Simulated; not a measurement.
**SbH4− (singlet): one geometry, many settings at a displaced geometry (v1)**

Aim: run SbH4− (singlet) at one geometry under a spread of methods and options, and see what each costs and gives.

Computed with an electronic-structure code, Gaussian basis. Level: the settings change from run to run.

18 further runs of the same task are left out: 1 for a known fault of the program, 6 that didn't finish, 11 set aside as unsound or not needed. Runs told in other sessions of the task aren't counted.

### Step 1. The geometry

The geometry is a PBE0/def2-TZVPD stationary point (not a proven minimum) with its atoms shifted at random (size 0.040 Å). No spin-orbit coupling is included. Elements past krypton take def2 core potentials.

5 atoms, charge -1, spin multiplicity 1.

Atoms are counted from 1 here; the program's logs count them from 0.

Bond lengths: Sb1–H2 1.988 Å, Sb1–H3 1.722 Å, Sb1–H4 1.768 Å, Sb1–H5 1.923 Å. Angles: H2–Sb1–H3 82.4°, H2–Sb1–H4 82.2°, H2–Sb1–H5 156.2°, H3–Sb1–H4 102.1°, H3–Sb1–H5 83.7°, H4–Sb1–H5 81.9°.

### Step 2. BCCD on RHF/def2-SVPD

File in.yaml:

```yaml
crystal:
  periodic: [false, false, false]
  atoms:
    - {symbol: Sb, position_ang: [0.024009, -0.000031, 0.001317]}
    - {symbol: H, position_ang: [-0.329282, -0.016173, -1.954596]}
    - {symbol: H, position_ang: [-1.020886, 1.367765, -0.052450]}
    - {symbol: H, position_ang: [-1.123663, -1.344307, -0.022647]}
    - {symbol: H, position_ang: [-0.426479, -0.003500, 1.870623]}
basis:
  gaussian: {orbitals: def2-SVPD}
total_charge: -1
magnetization: {spin_polarized: false}
correlation: {method: bccd, electrons: outside_noble_gas}
output: {forces: true}
```

Launch:

```console
$ dft run in.yaml --threads 1 --pin off --events-out ev --progress --plain --max-ram 2393MiB
```

Log, cut to the lines that bear on the results:

```text
Functional definition: HF
  name "HF"
  cite "Fock, Z. Phys. 61, 126 (1930) doi:10.1007/BF01340294"
  parent pbe
[...]
731 factors; integrals over basis functions are off by at most 4.0e-4 eV
[...]
mean field -6570.96114110 eV, -241.4783679781 hartree, gradient 3.8e-6 eV, S^2 0.000000; 0 other end points of the search recorded, 0 dependent functions left out
9 core orbitals not correlated: weight in the atoms' cores, before any rotation towards them, 0.999 or more for the frozen orbitals, at most 0.000 for the correlated occupied ones
reference -6570.96114110 eV, -241.4783679781 hartree; 5, 5 occupied and 50, 50 virtual orbitals, 731 factors
second order -4.05399727 eV of doubles, -0.00000000 eV of singles
cycle   1  -4.75601597 eV  change   -7.0e-1 eV  update   7.1e-2
[...]
cycle  11  -5.00959202 eV  change   -1.3e-6 eV  update   3.1e-6
[...]
Total energy: -6575.97073312 eV, -241.6624670892 hartree
Atom 0 at     0.024009    -0.000031     0.001317 Å, force    -0.419866    -0.470994    -0.235243 eV/Å
Atom 1 at    -0.329282    -0.016173    -1.954596 Å, force     0.105953     0.015760    -0.001135 eV/Å
Atom 2 at    -1.020886     1.367765    -0.052450 Å, force    -0.049180     0.090854     0.023184 eV/Å
Atom 3 at    -1.123663    -1.344307    -0.022647 Å, force     0.305804     0.309263    -0.021566 eV/Å
Atom 4 at    -0.426479    -0.003500     1.870623 Å, force     0.057288     0.055116     0.234761 eV/Å
Dipole moment:     0.337972     0.024030     0.098654 e Å
```

It took 3.4 s on 1 thread of Arm Neoverse V1, shared host.

From the report: correlation -5.0096 eV; largest double amplitude 0.05.

### Step 3. BCCD on UHF/def2-mTZVP

Edit in.yaml of step 2 so:

```diff
@@ -9,6 +9,6 @@
 basis:
-  gaussian: {orbitals: def2-SVPD}
+  gaussian: {orbitals: def2-mTZVP}
 total_charge: -1
-magnetization: {spin_polarized: false}
+magnetization: {spin_polarized: true, initial_magnetization: 0}
 correlation: {method: bccd, electrons: outside_noble_gas}
-output: {forces: true}
+scf: {omitted_lower_state_checks: [cluster_reference]}
```

Launched as before.

Log, cut to the lines that bear on the results:

```text
Functional definition: HF
  name "HF"
  cite "Fock, Z. Phys. 61, 126 (1930) doi:10.1007/BF01340294"
  parent pbe
[...]
560 factors; integrals over basis functions are off by at most 2.9e-4 eV
[...]
mean field -6570.88207581 eV, -241.4754623821 hartree, gradient 1.7e-6 eV, S^2 0.000000; 0 other end points of the search recorded, 0 dependent functions left out
9 core orbitals not correlated: weight in the atoms' cores, before any rotation towards them, 0.999 or more for the frozen orbitals, at most 0.000 for the correlated occupied ones
reference -6570.88207581 eV, -241.4754623821 hartree; 5, 5 occupied and 34, 34 virtual orbitals, 560 factors
second order -3.08973835 eV of doubles, -0.00000000 eV of singles
cycle   1  -3.67339636 eV  change   -5.8e-1 eV  update   7.5e-2
[...]
cycle  10  -3.94919434 eV  change   -3.3e-6 eV  update   6.1e-6
Total energy: -6574.83127015 eV, -241.6205925971 hartree
Checks for a lower state left out: cluster_reference
```

Run time: 1.2 s. Hardware: 1 thread of Arm Neoverse V1, shared host.

From the report: ⟨S²⟩ of the determinant 0.000 (pure singlet: 0.00); correlation -3.9492 eV; largest double amplitude 0.05.

### Step 4. BCCD(T) on RHF/def2-mTZVP

Edit in.yaml of step 3 so:

```diff
@@ -11,4 +11,4 @@
 total_charge: -1
-magnetization: {spin_polarized: true, initial_magnetization: 0}
-correlation: {method: bccd, electrons: outside_noble_gas}
-scf: {omitted_lower_state_checks: [cluster_reference]}
+magnetization: {spin_polarized: false}
+correlation: {method: bccd_t, electrons: outside_noble_gas}
+output: {forces: true}
```

The command is unchanged.

Log, cut to the lines that bear on the results:

```text
Functional definition: HF
  name "HF"
  cite "Fock, Z. Phys. 61, 126 (1930) doi:10.1007/BF01340294"
  parent pbe
[...]
560 factors; integrals over basis functions are off by at most 2.9e-4 eV
[...]
mean field -6570.88207581 eV, -241.4754623821 hartree, gradient 1.7e-6 eV, S^2 0.000000; 0 other end points of the search recorded, 0 dependent functions left out
9 core orbitals not correlated: weight in the atoms' cores, before any rotation towards them, 0.999 or more for the frozen orbitals, at most 0.000 for the correlated occupied ones
reference -6570.88207581 eV, -241.4754623821 hartree; 5, 5 occupied and 34, 34 virtual orbitals, 560 factors
second order -3.08973836 eV of doubles, -0.00000000 eV of singles
cycle   1  -3.67339634 eV  change   -5.8e-1 eV  update   7.5e-2
[...]
cycle  11  -3.94919332 eV  change    8.2e-7 eV  update   2.0e-6
perturbative correction -0.13105373 eV, -0.0048161356 hartree
[...]
Total energy: -6574.96232285 eV, -241.6254086953 hartree
Atom 0 at     0.024009    -0.000031     0.001317 Å, force    -0.045216    -0.453200    -0.224470 eV/Å
Atom 1 at    -0.329282    -0.016173    -1.954596 Å, force     0.019336     0.013047    -0.224221 eV/Å
Atom 2 at    -1.020886     1.367765    -0.052450 Å, force    -0.128064     0.265150     0.022257 eV/Å
Atom 3 at    -1.123663    -1.344307    -0.022647 Å, force     0.199937     0.119894    -0.020721 eV/Å
Atom 4 at    -0.426479    -0.003500     1.870623 Å, force    -0.045992     0.055109     0.447155 eV/Å
Dipole moment:     0.308595     0.023888     0.095481 e Å
```

It took 1.8 s on 1 thread of Arm Neoverse V1, shared host.

From the report: correlation -4.0802 eV; largest double amplitude 0.05.

### Step 5. BCCD/def2-SVP

Edit in.yaml of step 4 so:

```diff
@@ -9,6 +9,8 @@
 basis:
-  gaussian: {orbitals: def2-mTZVP}
+  gaussian: {orbitals: def2-SVP}
 total_charge: -1
 magnetization: {spin_polarized: false}
-correlation: {method: bccd_t, electrons: outside_noble_gas}
+hamiltonian: {xc: {name: PBE0}}
+correlation: {method: bccd, electrons: valence}
+scf: {omitted_lower_state_checks: [cluster_reference]}
 output: {forces: true}
```

Same command.

Log, cut to the lines that bear on the results:

```text
Functional definition: PBE0
  name "PBE0"
  cite "Adamo & Barone, J. Chem. Phys. 110, 6158 (1999) doi:10.1063/1.478522"
  cite "Perdew, Burke & Ernzerhof, Phys. Rev. Lett. 77, 3865 (1996) doi:10.1103/PhysRevLett.77.3865"
  parent pbe
[...]
538 factors; integrals over basis functions are off by at most 6.6e-4 eV
[...]
mean field -6600.67727967 eV, -242.5704159281 hartree, gradient 3.4e-6 eV, S^2 0.000000; 0 other end points of the search recorded, 0 dependent functions left out
4 core orbitals not correlated: weight in the atoms' cores, before any rotation towards them, 1.000 or more for the frozen orbitals, at most 0.000 for the correlated occupied ones
reference -6570.47962429 eV, -241.4606725617 hartree; 10, 10 occupied and 32, 32 virtual orbitals, 538 factors
second order -4.53716788 eV of doubles, -0.25030025 eV of singles
cycle   1  -5.25515059 eV  change   -4.7e-1 eV  update   6.2e-2
[...]
cycle  10  -5.48450400 eV  change   -4.6e-8 eV  update   3.2e-6
[...]
Total energy: -6575.96412829 eV, -241.6622243661 hartree
Atom 0 at     0.024009    -0.000031     0.001317 Å, force    -0.580695    -0.460316    -0.264368 eV/Å
Atom 1 at    -0.329282    -0.016173    -1.954596 Å, force     0.092198     0.017898     0.142061 eV/Å
Atom 2 at    -1.020886     1.367765    -0.052450 Å, force     0.049920     0.052620     0.034570 eV/Å
Atom 3 at    -1.123663    -1.344307    -0.022647 Å, force     0.397379     0.330806    -0.014785 eV/Å
Atom 4 at    -0.426479    -0.003500     1.870623 Å, force     0.041198     0.058993     0.102523 eV/Å
Dipole moment:     0.333175     0.027810     0.094873 e Å
Checks for a lower state left out: cluster_reference
```

It took 3.4 s on 1 thread of Arm Neoverse V1, shared host.

From the report: correlation -5.4845 eV; largest double amplitude 0.10.

### Step 6. CCSD(T) on RHF/def2-SVPD

Edit in.yaml of step 5 so:

```diff
@@ -9,8 +9,6 @@
 basis:
-  gaussian: {orbitals: def2-SVP}
+  gaussian: {orbitals: def2-SVPD}
 total_charge: -1
 magnetization: {spin_polarized: false}
-hamiltonian: {xc: {name: PBE0}}
-correlation: {method: bccd, electrons: valence}
-scf: {omitted_lower_state_checks: [cluster_reference]}
-output: {forces: true}
+correlation: {method: ccsd_t, electrons: all}
+scf: {lower_state_search: full}
```

The command is unchanged.

Log, cut to the lines that bear on the results:

```text
Functional definition: HF
  name "HF"
  cite "Fock, Z. Phys. 61, 126 (1930) doi:10.1007/BF01340294"
  parent pbe
[...]
731 factors; integrals over basis functions are off by at most 4.0e-4 eV
[...]
mean field -6570.96114110 eV, -241.4783679781 hartree, gradient 3.8e-6 eV, S^2 0.000000; 0 other end points of the search recorded, 0 dependent functions left out
reference -6570.96114110 eV, -241.4783679781 hartree; 14, 14 occupied and 50, 50 virtual orbitals, 731 factors
second order -5.22248585 eV of doubles, -0.00000000 eV of singles
cycle   1  -5.85125465 eV  change   -6.3e-1 eV  update   7.3e-2
[...]
cycle   9  -6.13931221 eV  change    2.5e-5 eV  update   3.1e-5
perturbative correction -0.18171101 eV, -0.0066777564 hartree
Total energy: -6577.28216432 eV, -241.7106612968 hartree
```

Run time: 3.6 s. Hardware: 1 thread of Arm Neoverse V1, shared host.

From the report: correlation -6.3210 eV; T1 0.009; largest double amplitude 0.04.

### Step 7. HF/def2-mTZVP

Edit in.yaml of step 6 so:

```diff
@@ -9,6 +9,6 @@
 basis:
-  gaussian: {orbitals: def2-SVPD}
+  gaussian: {orbitals: def2-mTZVP}
 total_charge: -1
-magnetization: {spin_polarized: false}
-correlation: {method: ccsd_t, electrons: all}
-scf: {lower_state_search: full}
+magnetization: {spin_polarized: true, initial_magnetization: 0}
+hamiltonian: {xc: hf}
+output: {forces: true, orbitals: {seedname: orbitals}}
```

The command is unchanged.

Log, cut to the lines that bear on the results:

```text
Functional definition: HF
  name "HF"
  cite "Fock, Z. Phys. 61, 126 (1930) doi:10.1007/BF01340294"
  parent pbe
[...]
560 factors; integrals over basis functions are off by at most 2.9e-4 eV
[...]
mean field -6570.88207581 eV, -241.4754623821 hartree, gradient 1.8e-5 eV, S^2 0.000000; 0 other end points of the search recorded, 0 dependent functions left out
[...]
reference -6570.88207581 eV, -241.4754623821 hartree; 14, 14 occupied and 34, 34 virtual orbitals, 560 factors
Total energy: -6570.88207581 eV, -241.4754623821 hartree
Atom 0 at     0.024009    -0.000031     0.001317 Å, force    -0.827824    -0.464946    -0.204297 eV/Å
Atom 1 at    -0.329282    -0.016173    -1.954596 Å, force     0.103274     0.015113    -0.036249 eV/Å
Atom 2 at    -1.020886     1.367765    -0.052450 Å, force     0.148646    -0.043659     0.032499 eV/Å
Atom 3 at    -1.123663    -1.344307    -0.022647 Å, force     0.509687     0.432753    -0.023599 eV/Å
Atom 4 at    -0.426479    -0.003500     1.870623 Å, force     0.066217     0.060739     0.231647 eV/Å
Dipole moment:     0.363645     0.029181     0.109448 e Å
```

It took 0.72 s on 1 thread of Arm Neoverse V1, shared host.

From the report: ⟨S²⟩ of the determinant 0.000 (pure singlet: 0.00).

### Step 8. CCSD on RHF/def2-SVPD

Edit in.yaml of step 7 so:

```diff
@@ -9,6 +9,6 @@
 basis:
-  gaussian: {orbitals: def2-mTZVP}
+  gaussian: {orbitals: def2-SVPD}
 total_charge: -1
-magnetization: {spin_polarized: true, initial_magnetization: 0}
-hamiltonian: {xc: hf}
-output: {forces: true, orbitals: {seedname: orbitals}}
+magnetization: {spin_polarized: false}
+correlation: {method: ccsd, electrons: all, diis_vectors: 4}
+accuracy: high
```

The command is unchanged.

Log, cut to the lines that bear on the results:

```text
Functional definition: HF
  name "HF"
  cite "Fock, Z. Phys. 61, 126 (1930) doi:10.1007/BF01340294"
  parent pbe
[...]
1500 factors; integrals over basis functions are off by at most 2.9e-9 eV
[...]
mean field -6570.96119012 eV, -241.4783697795 hartree, gradient 8.1e-8 eV, S^2 0.000000; 0 other end points of the search recorded, 0 dependent functions left out
reference -6570.96119012 eV, -241.4783697795 hartree; 14, 14 occupied and 50, 50 virtual orbitals, 1500 factors
second order -5.22250211 eV of doubles, -0.00000000 eV of singles
cycle   1  -5.85125871 eV  change   -6.3e-1 eV  update   7.3e-2
[...]
cycle  23  -6.13931416 eV  change   -1.1e-9 eV  update   3.1e-9
Total energy: -6577.10050428 eV, -241.7039854136 hartree
```

Wall time 8.5 s (1 thread of Arm Neoverse V1, shared host); peak memory 0.3 GiB.

From the report: correlation -6.1393 eV; T1 0.009; largest double amplitude 0.04.

### Step 9. BCCD(T) on UHF/def2-mTZVP

Edit in.yaml of step 8 so:

```diff
@@ -9,6 +9,6 @@
 basis:
-  gaussian: {orbitals: def2-SVPD}
+  gaussian: {orbitals: def2-mTZVP}
 total_charge: -1
-magnetization: {spin_polarized: false}
-correlation: {method: ccsd, electrons: all, diis_vectors: 4}
-accuracy: high
+magnetization: {spin_polarized: true, initial_magnetization: 0}
+correlation: {method: bccd_t, electrons: outside_noble_gas}
+scf: {lower_state_search: full}
```

Same command.

Log, cut to the lines that bear on the results:

```text
Functional definition: HF
  name "HF"
  cite "Fock, Z. Phys. 61, 126 (1930) doi:10.1007/BF01340294"
  parent pbe
[...]
560 factors; integrals over basis functions are off by at most 2.9e-4 eV
[...]
mean field -6570.88207581 eV, -241.4754623821 hartree, gradient 1.7e-6 eV, S^2 0.000000; 1 other end points of the search recorded, 0 dependent functions left out
determinant -6570.88207581 eV, -241.4754623821 hartree, with singles and doubles -6574.83878191 eV, -241.6208686495 hartree
determinant -6567.64533973 eV, -241.3565145250 hartree, with singles and doubles -6571.50508667 eV, -241.4983576091 hartree
9 core orbitals not correlated: weight in the atoms' cores, before any rotation towards them, 0.999 or more for the frozen orbitals, at most 0.000 for the correlated occupied ones
reference -6570.88207581 eV, -241.4754623821 hartree; 5, 5 occupied and 34, 34 virtual orbitals, 560 factors
second order -3.08973835 eV of doubles, -0.00000000 eV of singles
cycle   1  -3.93684480 eV  change   -1.2e-1 eV  update   2.1e-2
[...]
cycle   9  -3.94919421 eV  change    5.2e-6 eV  update   3.8e-6
perturbative correction -0.13105389 eV, -0.0048161417 hartree
Total energy: -6574.96232391 eV, -241.6254087340 hartree
```

Wall time 1.8 s (1 thread of Arm Neoverse V1, shared host).

From the report: ⟨S²⟩ of the determinant 0.000 (pure singlet: 0.00); correlation -4.0802 eV; largest double amplitude 0.05.

### Step 10. HF/def2-SVPD

Edit in.yaml of step 9 so:

```diff
@@ -9,6 +9,7 @@
 basis:
-  gaussian: {orbitals: def2-mTZVP}
+  gaussian: {orbitals: def2-SVPD}
 total_charge: -1
-magnetization: {spin_polarized: true, initial_magnetization: 0}
-correlation: {method: bccd_t, electrons: outside_noble_gas}
-scf: {lower_state_search: full}
+magnetization: {spin_polarized: false}
+hamiltonian: {xc: hf}
+accuracy: high
+output: {orbitals: {seedname: orbitals}}
```

Same command.

Log:

```text
Functional definition: HF
  name "HF"
  cite "Fock, Z. Phys. 61, 126 (1930) doi:10.1007/BF01340294"
  parent pbe
  exchange = exact_x
  correlation = 0
1500 factors; integrals over basis functions are off by at most 2.9e-9 eV
mean field evaluation 1: about -6570.0822 eV, gradient 1.4e1 eV
mean field evaluation 2: about -6570.0892 eV, gradient 1.4e1 eV
mean field evaluation 4: about -6570.9504 eV, gradient 1.2e0 eV
mean field evaluation 8: about -6570.9612 eV, gradient 1.7e-3 eV
mean field -6570.96119012 eV, -241.4783697795 hartree, gradient 8.1e-8 eV, S^2 0.000000; 0 other end points of the search recorded, 0 dependent functions left out
reference -6570.96119012 eV, -241.4783697795 hartree; 14, 14 occupied and 50, 50 virtual orbitals, 1500 factors
Total energy: -6570.96119012 eV, -241.4783697795 hartree
```

Run time: 1.4 s. Hardware: 1 thread of Arm Neoverse V1, shared host.

### Step 11. All runs side by side

Where basis and cores are those of an earlier RCCSDT(Q)/def2-SVPD run (-6576.1514 eV), and the records show the same count of frozen orbitals and kind of state, the miss against it is given; a blank cell means that this couldn't be shown.

| level | correlated | functions | energy (eV) | from RCCSDT(Q) (meV) | time |
| --- | --- | --- | --- | --- | --- |
| BCCD on RHF/def2-SVPD | outside noble gas | 64 | -6575.9707 | 180.7 | 3.4 s |
| BCCD on UHF/def2-mTZVP | outside noble gas | 48 | -6574.8313 |  | 1.2 s |
| BCCD(T) on RHF/def2-mTZVP | outside noble gas | 48 | -6574.9623 |  | 1.8 s |
| BCCD/def2-SVP (on PBE0 orbitals) | valence | 46 | -6575.9641 |  | 3.4 s |
| CCSD(T) on RHF/def2-SVPD | all | 64 | -6577.2822 |  | 3.6 s |
| HF/def2-mTZVP |  | 48 | -6570.8821 |  | 0.72 s |
| CCSD on RHF/def2-SVPD | all | 64 | -6577.1005 |  | 8.5 s |
| BCCD(T) on UHF/def2-mTZVP | outside noble gas | 48 | -6574.9623 |  | 1.8 s |
| HF/def2-SVPD |  | 64 | -6570.9612 | 5190.3 | 1.4 s |

### Step 12. What came out

| quantity | value |
| --- | --- |
| runs | 9 |
| quickest | HF/def2-mTZVP, 0.72 s |
| slowest | CCSD on RHF/def2-SVPD, 8.5 s |

In words: Total energies in different bases, with other cores or another treatment of relativity can't be set against each other. CCSD on RHF/def2-SVPD took 12 times as long as HF/def2-mTZVP; the jobs differ in more than the method. Hartree-Fock, CASSCF and CASCI lack dynamic correlation by design.
